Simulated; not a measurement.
# ZrSi+ (sextet): one geometry, many settings at distance Zr1–Si2 = 4.750 Å

Aim: run ZrSi+ (sextet) at one geometry under a spread of methods and options, and see what each costs and gives.

Program: an electronic-structure code, Gaussian basis. Level of theory: the settings change from run to run. These are calculated values, not measurements.

45 further runs of the same task are left out: 30 for a known fault of the program, 12 that didn't finish, 3 set aside as unsound or not needed.

## 1. The system

The geometry derives from a PBE0/def2-TZVP stationary point (not a proven minimum). One bond is set to the value named and the two fragments are kept rigid. No spin-orbit coupling is included. Elements past krypton take def2 core potentials.

2 atoms, charge 1, spin multiplicity 6.

Atoms are counted from 1 here; the program's logs count them from 0.

No contacts short enough for the rule that draws bonds.

## 2. MP2 on ROHF/def2-SVP

in.yaml reads:

```yaml
crystal:
  periodic: [false, false, false]
  atoms:
    - {symbol: Zr, position_ang: [0.000000, 0.000000, 0.000000]}
    - {symbol: Si, position_ang: [0.000000, 0.000000, 4.750000]}
basis:
  gaussian: {orbitals: def2-SVP}
total_charge: 1
magnetization: {spin_polarized: false, initial_magnetization: 5}
correlation: {method: mp2, electrons: all}
```

The run is started by

```bash
$ dft run in.yaml --threads 1 --pin off --events-out ev --progress --plain --max-ram 2393MiB
```

Standard output, shortened:

```text
Functional definition: HF
  name "HF"
  cite "Fock, Z. Phys. 61, 126 (1930) doi:10.1007/BF01340294"
  parent pbe
[...]
496 factors; integrals over basis functions are off by at most 3.3e-4 eV
[...]
mean field -9115.63768683 eV, -334.9935061897 hartree, gradient 1.8e-11 eV, S^2 8.750000; 37 other end points of the search recorded, 0 dependent functions left out
[...]
reference -9115.63768683 eV, -334.9935061897 hartree; 15, 10 occupied and 34, 39 virtual orbitals, 496 factors
second order -4.98217078 eV of doubles, -0.13823883 eV of singles
Total energy: -9120.75809644 eV, -335.1816777724 hartree
```

It took 23 s on 1 thread of Arm Neoverse V1, shared host.

## 3. CASSCF(7,7)/def2-SVP

in.yaml: that of step 2 with these lines changed.

```diff
@@ -9,2 +9,2 @@
 magnetization: {spin_polarized: false, initial_magnetization: 5}
-correlation: {method: mp2, electrons: all}
+correlation: {active_space: {window: {electrons: 7, orbitals: 7}, states: [{multiplicity: 6, weights: [1, 1, 1, 1]}], root: 2}}
```

Same command.

Standard output, shortened:

```text
Functional definition: HF
  name "HF"
  cite "Fock, Z. Phys. 61, 126 (1930) doi:10.1007/BF01340294"
  parent pbe
[...]
773 factors; integrals over basis functions are off by at most 1.2e-7 eV
[...]
mean field -9115.63771777 eV, -334.9935073270 hartree, gradient 1.7e-6 eV, S^2 8.750000; 36 other end points of the search recorded, 0 dependent functions left out
reference -9115.63771777 eV, -334.9935073270 hartree; 15, 10 occupied and 34, 39 virtual orbitals, 773 factors
state -9115.44486663 eV, -334.9864201784 hartree
state -9115.43801181 eV, -334.9861682682 hartree
state -9115.32221962 eV, -334.9819129836 hartree
state -9115.02843405 eV, -334.9711165631 hartree
the orbitals are reached from a further start. From the first start the search ends at -9115.12140668 eV, -334.9745332443 hartree
Total energy: -9115.32221962 eV, -334.9819129836 hartree
```

Wall time 44 s (1 thread of Arm Neoverse V1, shared host).

From the report: 49 determinants; active occupations (of the averaged states) 2.00, 1.00, 1.00, 0.75, 0.75, 0.75, 0.75.

## 4. BCCD on ROHF/def2-SVP

in.yaml: that of step 3 with these lines changed.

```diff
@@ -9,2 +9,2 @@
 magnetization: {spin_polarized: false, initial_magnetization: 5}
-correlation: {active_space: {window: {electrons: 7, orbitals: 7}, states: [{multiplicity: 6, weights: [1, 1, 1, 1]}], root: 2}}
+correlation: {method: bccd, electrons: valence, diis_vectors: 12}
```

The command is unchanged.

Standard output, shortened:

```text
Functional definition: HF
  name "HF"
  cite "Fock, Z. Phys. 61, 126 (1930) doi:10.1007/BF01340294"
  parent pbe
[...]
496 factors; integrals over basis functions are off by at most 3.3e-4 eV
[...]
mean field -9115.63768683 eV, -334.9935061897 hartree, gradient 1.8e-11 eV, S^2 8.750000; 61 other end points of the search recorded, 0 dependent functions left out
[...]
determinant -9115.63768683 eV, -334.9935061897 hartree, with singles and doubles -9121.26879492 eV, -335.2004455951 hartree
determinant -9115.63766588 eV, -334.9935054200 hartree, with singles and doubles -9121.26876845 eV, -335.2004446226 hartree
determinant -9115.63111680 eV, -334.9932647457 hartree, with singles and doubles -9121.26111366 eV, -335.2001633142 hartree
determinant -9115.62481331 eV, -334.9930330968 hartree, with singles and doubles -9121.25358598 eV, -335.1998866772 hartree
[...]
determinant -9115.38773929 eV, -334.9843207870 hartree, with singles and doubles -9121.11827863 eV, -335.1949142236 hartree
determinant -9115.18028885 eV, -334.9766971240 hartree, with singles and doubles -9120.71181536 eV, -335.1799769738 hartree
determinant -9115.15932655 eV, -334.9759267737 hartree, with singles and doubles -9120.89112657 eV, -335.1865665394 hartree
determinant -9115.15467822 eV, -334.9757559508 hartree, with singles and doubles -9120.89001517 eV, -335.1865256964 hartree
5 core orbitals not correlated: weight in the atoms' cores, before any rotation towards them, 1.000 or more for the frozen orbitals, at most 0.000 for the correlated occupied ones
reference -9115.63768683 eV, -334.9935061897 hartree; 10, 5 occupied and 34, 39 virtual orbitals, 496 factors
second order -4.77759283 eV of doubles, -0.13796271 eV of singles
cycle   1  -5.63112926 eV  change    4.3e-4 eV  update   2.2e-3
[...]
cycle  11  -5.62953439 eV  change    2.1e-6 eV  update   1.5e-5
Total energy: -9121.26722121 eV, -335.2003877625 hartree
```

Wall time 86 s (1 thread of Arm Neoverse V1, shared host).

From the report: correlation -5.6295 eV; largest double amplitude 0.06.

## 5. CCSD(T) on UHF/def2-SVP

in.yaml reads:

```yaml
crystal:
  periodic: [false, false, false]
  atoms:
    - {symbol: Zr, position_ang: [0.000000, 0.000000, 0.000000]}
    - {symbol: Si, position_ang: [0.000000, 0.000000, 4.750000]}
basis:
  gaussian: {orbitals: def2-SVP}
total_charge: 1
magnetization: {spin_polarized: true, initial_magnetization: 5}
correlation: {method: ccsd_t, electrons: outside_noble_gas}
accuracy: high
output: {forces: true}
```

Launched as before.

Standard output, shortened:

```text
Functional definition: HF
  name "HF"
  cite "Fock, Z. Phys. 61, 126 (1930) doi:10.1007/BF01340294"
  parent pbe
[...]
833 factors; integrals over basis functions are off by at most 3.7e-9 eV
[...]
mean field -9115.83110167 eV, -335.0006140540 hartree, gradient 1.1e-11 eV, S^2 8.762961; 59 other end points of the search recorded, 0 dependent functions left out
determinant -9115.83110167 eV, -335.0006140540 hartree, with singles and doubles -9117.83227474 eV, -335.0741558079 hartree
determinant -9115.83108173 eV, -335.0006133214 hartree, with singles and doubles -9117.83224896 eV, -335.0741548606 hartree
determinant -9115.82449616 eV, -335.0003713060 hartree, with singles and doubles -9117.82485709 eV, -335.0738832144 hartree
determinant -9115.81828724 eV, -335.0001431326 hartree, with singles and doubles -9117.81749007 eV, -335.0736124816 hartree
[...]
determinant -9115.16029114 eV, -334.9759622220 hartree, with singles and doubles -9117.36434772 eV, -335.0569598073 hartree
9 core orbitals not correlated: weight in the atoms' cores, before any rotation towards them, 0.999 or more for the frozen orbitals, at most 0.000 for the correlated occupied ones
reference -9115.83110167 eV, -335.0006140540 hartree; 6, 1 occupied and 34, 39 virtual orbitals, 833 factors
second order -1.42886029 eV of doubles, -0.00000000 eV of singles
cycle   1  -2.00156607 eV  change    1.3e-7 eV  update   5.2e-6
[...]
cycle  45  -2.00156663 eV  change   1.3e-10 eV  update  8.5e-10
perturbative correction -0.03121854 eV, -0.0011472601 hartree
[...]
Total energy: -9117.86388683 eV, -335.0753175311 hartree
Atom 0 at     0.000000     0.000000     0.000000 Å, force     0.000000    -0.000000     0.179853 eV/Å
Atom 1 at     0.000000     0.000000     4.750000 Å, force    -0.000000     0.000000    -0.179853 eV/Å
Dipole moment:    -0.000034    -0.000000    -0.788680 e Å
```

It took 1.8 min on 1 thread of Arm Neoverse V1, shared host.

From the report: ⟨S²⟩ of the determinant 8.763 (pure sextet: 8.75); correlation -2.0328 eV; T1 0.016; largest double amplitude 0.07.

## 6. CCSD on UHF/def2-SVPD

in.yaml reads:

```yaml
crystal:
  periodic: [false, false, false]
  atoms:
    - {symbol: Zr, position_ang: [0.000000, 0.000000, 0.000000]}
    - {symbol: Si, position_ang: [0.000000, 0.000000, 4.750000]}
basis:
  gaussian: {orbitals: def2-SVPD}
total_charge: 1
magnetization: {spin_polarized: true, initial_magnetization: 5}
correlation: {method: ccsd, electrons: valence}
accuracy: high
```

Launched as before.

Standard output, shortened:

```text
Functional definition: HF
  name "HF"
  cite "Fock, Z. Phys. 61, 126 (1930) doi:10.1007/BF01340294"
  parent pbe
[...]
952 factors; integrals over basis functions are off by at most 3.5e-9 eV
[...]
mean field -9115.88973566 eV, -335.0027688135 hartree, gradient 2.4e-8 eV, S^2 8.767581; 64 other end points of the search recorded, 0 dependent functions left out
determinant -9115.88973566 eV, -335.0027688135 hartree, with singles and doubles -9121.55318439 eV, -335.2108967156 hartree
determinant -9115.88971498 eV, -335.0027680535 hartree, with singles and doubles -9121.55315679 eV, -335.2108957013 hartree
determinant -9115.88285086 eV, -335.0025158017 hartree, with singles and doubles -9121.54558311 eV, -335.2106173738 hartree
determinant -9115.87638429 eV, -335.0022781596 hartree, with singles and doubles -9121.53792766 eV, -335.2103360412 hartree
[...]
determinant -9115.63647434 eV, -334.9934616315 hartree, with singles and doubles -9121.29998667 eV, -335.2015918709 hartree
determinant -9115.62535952 eV, -334.9930531696 hartree, with singles and doubles -9121.39726843 eV, -335.2051669098 hartree
determinant -9115.39113904 eV, -334.9844457255 hartree, with singles and doubles -9121.15739217 eV, -335.1963516198 hartree
determinant -9115.38780781 eV, -334.9843233051 hartree, with singles and doubles -9121.15707302 eV, -335.1963398910 hartree
5 core orbitals not correlated: weight in the atoms' cores, before any rotation towards them, 1.000 or more for the frozen orbitals, at most 0.000 for the correlated occupied ones
reference -9115.88973566 eV, -335.0027688135 hartree; 10, 5 occupied and 43, 48 virtual orbitals, 952 factors
second order -4.87068910 eV of doubles, -0.00000000 eV of singles
cycle   1  -5.66378959 eV  change    7.2e-7 eV  update   6.9e-6
[...]
cycle  81  -5.66378989 eV  change   6.3e-11 eV  update   1.6e-9
Total energy: -9121.55352555 eV, -335.2109092530 hartree
```

Wall time 3.7 min (1 thread of Arm Neoverse V1, shared host); peak memory 0.29 GiB.

From the report: ⟨S²⟩ of the determinant 8.768 (pure sextet: 8.75); correlation -5.6638 eV; T1 0.012; largest double amplitude 0.07.

## 7. The runs in one table

| level | correlated | functions | energy (eV) | time |
| --- | --- | --- | --- | --- |
| MP2 on ROHF/def2-SVP | all | 49 | -9120.7581 | 23 s |
| CASSCF(7,7)/def2-SVP (excited root 2 of an average) |  | 49 | -9115.3222 | 44 s |
| BCCD on ROHF/def2-SVP | valence | 49 | -9121.2672 | 86 s |
| CCSD(T) on UHF/def2-SVP | outside noble gas | 49 | -9117.8639 | 1.8 min |
| CCSD on UHF/def2-SVPD | valence | 58 | -9121.5535 | 3.7 min |

## 8. Outcome

```
quantity                           value
    runs                               5
quickest      MP2 on ROHF/def2-SVP, 23 s
 slowest  CCSD on UHF/def2-SVPD, 3.7 min
```

Total energies in different bases, with other cores or another treatment of relativity can't be set against each other. CCSD on UHF/def2-SVPD took 10 times as long as MP2 on ROHF/def2-SVP; the jobs differ in more than the method.
